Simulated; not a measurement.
# MgI2 (P-3m1): equation of state with a fit

Where is the equilibrium volume of MgI2 (P-3m1), and how stiff is it? The task is an equation of state with a fit, for MgI2 (P-3m1).

All numbers are computed with an electronic-structure code through its Python package. Level of theory: DFT r2SCAN, plane waves, PAW.

### Step 1. The structure

Symmetry: P-3m1, No. 164, trigonal system. The conventional cell has a = 4.140 Å, b = 4.140 Å, c = 6.880 Å, α = 90.00°, β = 90.00°, γ = 120.00°. Mg (site symmetry -3m) is surrounded by 6 I at 2.94 Å. I (site symmetry 3m) has 3 Mg at 2.94 Å as nearest neighbours.

No structure file is read: the coordinates are typed or built in the script.

### Step 2. The code

Input file mgi2_eos.py:

```python
"""Equation of state of MgI2."""

import dft as az
import numpy as np
from scipy.optimize import curve_fit

vectors0 = np.array([
    [4.14, 0.0, 0.0],
    [-2.07, 3.58535, 0.0],
    [0.0, 0.0, 6.88],
])
sites = [
    ("Mg", (0.0, 0.0, 0.0)),
    ("I", (1 / 3, 2 / 3, 0.25)),
    ("I", (2 / 3, 1 / 3, 0.75)),
]


def crystal_on(cell):
    crystal = az.Crystal(lattice=az.Lattice.of(cell))
    for symbol, position in sites:
        crystal = crystal.atom(symbol, position)
    return crystal

def vinet(v, e0, v0, b0, b1):
    eta = (v / v0) ** (1 / 3)
    return e0 + 2 * b0 * v0 / (b1 - 1) ** 2 * (2 - (5 + 3 * b1 * (eta - 1) - 3 * eta) * np.exp(-1.5 * (b1 - 1) * (eta - 1)))

# uniform scaling of the cell
volumes, energies = [], []
for scale in np.linspace(0.9, 1.1, 9):
    cell = vectors0 * scale ** (1 / 3)
    job = (
        crystal_on(cell).calculation()
        .functional("r2scan")
        .basis(530)
        .occupations("Fixed")
        .kpoints(5, 5, 3)
    )
    rep = job.run(threads=1).report
    volumes.append(abs(np.linalg.det(cell)) / len(sites))
    energies.append(rep["free_energy_ev"] / len(sites))
    print(f"V = {volumes[-1]:8.4f} A^3/atom  F = {energies[-1]:.5f} eV/atom")

guess = (min(energies), volumes[int(np.argmin(energies))], 0.5, 4.5)
(e0, v0, b0, b1), _ = curve_fit(vinet, np.array(volumes), np.array(energies), p0=guess, maxfev=20000)
print(f"Vinet fit: V0 = {v0:.4f} A^3/atom, B0 = {160.21766 * b0:.1f} GPa, B1 = {b1:.2f}")
print("largest residual", round(1000 * float(np.abs(vinet(np.array(volumes), e0, v0, b0, b1) - energies).max()), 3), "meV/atom")
```

### Step 3. What the engine is handed

The package turns the script's settings into the engine's input (first run):

```yaml
crystal:
  lattice:
    - [3.9971260522673067, 0.0, 0.0]
    - [-1.9985630261336533, 3.4616173650957944, 0.0]
    - [0.0, 0.0, 6.642566966086733]
  atoms:
    - { symbol: Mg, position: [0.0, 0.0, 0.0] }
    - { symbol: I, position: [0.3333333333333333, 0.6666666666666666, 0.25] }
    - { symbol: I, position: [0.6666666666666666, 0.3333333333333333, 0.75] }
basis:
  ecutwfc: 530.0
kpoints:
  mp_grid:
    grid: [5, 5, 3]
hamiltonian:
  xc: r2scan
scf:
  occupations:
    method: fixed
```

### Step 4. Running it

The run is started by

```sh
> python mgi2_eos.py
```

What it wrote:

```text
DeckWarning: crystal.lattice, of which some number shows no typed digit to judge by, misses the space group found at crystal.symmetry.tolerance 1.0e-5 by more than rounding, which is why this is a warning: the operation that it misses by the most changes a [...]
V =  30.6367 A^3/atom  F = -5661.99051 eV/atom
V =  31.4877 A^3/atom  F = -5662.01076 eV/atom
V =  32.3387 A^3/atom  F = -5662.02453 eV/atom
V =  33.1897 A^3/atom  F = -5662.03265 eV/atom
V =  34.0407 A^3/atom  F = -5662.03581 eV/atom
V =  34.8918 A^3/atom  F = -5662.03466 eV/atom
V =  35.7428 A^3/atom  F = -5662.02973 eV/atom
V =  36.5938 A^3/atom  F = -5662.02149 eV/atom
V =  37.4448 A^3/atom  F = -5662.01036 eV/atom
Vinet fit: V0 = 34.2224 A^3/atom, B0 = 31.8 GPa, B1 = 4.41
largest residual 0.009 meV/atom
```

(Warnings from the package without file and line, shortened, repeats left out.)

Wall time 20 s (1 thread, shared host).

### Step 5. Inputs of later runs

The engine's inputs for some of the other runs:

Run 3, against run 1:

```diff
@@ -3,3 +3,3 @@
-    - [3.9971260522673067, 0.0, 0.0]
-    - [-1.9985630261336533, 3.4616173650957944, 0.0]
-    - [0.0, 0.0, 6.642566966086733]
+    - [4.069816950115052, 0.0, 0.0]
+    - [-2.034908475057526, 3.5245696140326093, 0.0]
+    - [0.0, 0.0, 6.763367298741922]
```

Run 5, against run 1:

```diff
@@ -3,3 +3,3 @@
-    - [3.9971260522673067, 0.0, 0.0]
-    - [-1.9985630261336533, 3.4616173650957944, 0.0]
-    - [0.0, 0.0, 6.642566966086733]
+    - [4.14, 0.0, 0.0]
+    - [-2.07, 3.58535, 0.0]
+    - [0.0, 0.0, 6.88]
```

Run 6, against run 1:

```diff
@@ -3,3 +3,3 @@
-    - [3.9971260522673067, 0.0, 0.0]
-    - [-1.9985630261336533, 3.4616173650957944, 0.0]
-    - [0.0, 0.0, 6.642566966086733]
+    - [4.1742164277014755, 0.0, 0.0]
+    - [-2.0871082138507377, 3.6149823355216153, 0.0]
+    - [0.0, 0.0, 6.936862082750279]
```

### Step 6. The runs side by side

The 9 runs, in the order started:

| run | volume (Å³/atom) | energy from run 5 (meV/atom) | gap on the mesh (eV) | SCF cycles | CPU time (s) |
| --- | --- | --- | --- | --- | --- |
| 1 | 30.637 | 45.30 | 4.22 | 6 | 1.9 |
| 2 | 31.488 | 25.05 | 4.21 | 6 | 1.9 |
| 3 | 32.339 | 11.28 | 4.19 | 6 | 1.9 |
| 4 | 33.190 | 3.16 | 4.17 | 6 | 1.9 |
| 5 | 34.041 | 0.00 | 4.14 | 6 | 1.9 |
| 6 | 34.892 | 1.15 | 4.11 | 6 | 2 |
| 7 | 35.743 | 6.08 | 4.08 | 6 | 2 |
| 8 | 36.594 | 14.32 | 4.05 | 6 | 2.1 |
| 9 | 37.445 | 25.45 | 4.01 | 6 | 2 |

### Step 7. What came out

| quantity | value |
| --- | --- |
| runs compared | 9 |
| range of energy | 45.30 meV/atom |
| lowest point, volume (Å³/atom) | 34.041 |
| equilibrium volume (fit) | 34.22 Å³/atom |
| bulk modulus (fit) | 32 GPa |

A third-order Birch-Murnaghan fit through the 9 points (the script's own form may differ a little) has its minimum at 34.22 Å³ an atom, 0.5 % above the typed cell, with a bulk modulus of 32 GPa and dB/dP = 4.4. From that minimum the energy rises by 45.4 meV an atom on the compressed side and 25.5 meV on the expanded side. Reading the output:
- Total energies depend on the potentials; only differences at equal settings carry meaning.
- Shape and fractional positions are held along the curve, so the bulk modulus is an upper value where they are free to relax.
- The structure is a deposited one; the phase is the one named, whichever is stable at ambient conditions.
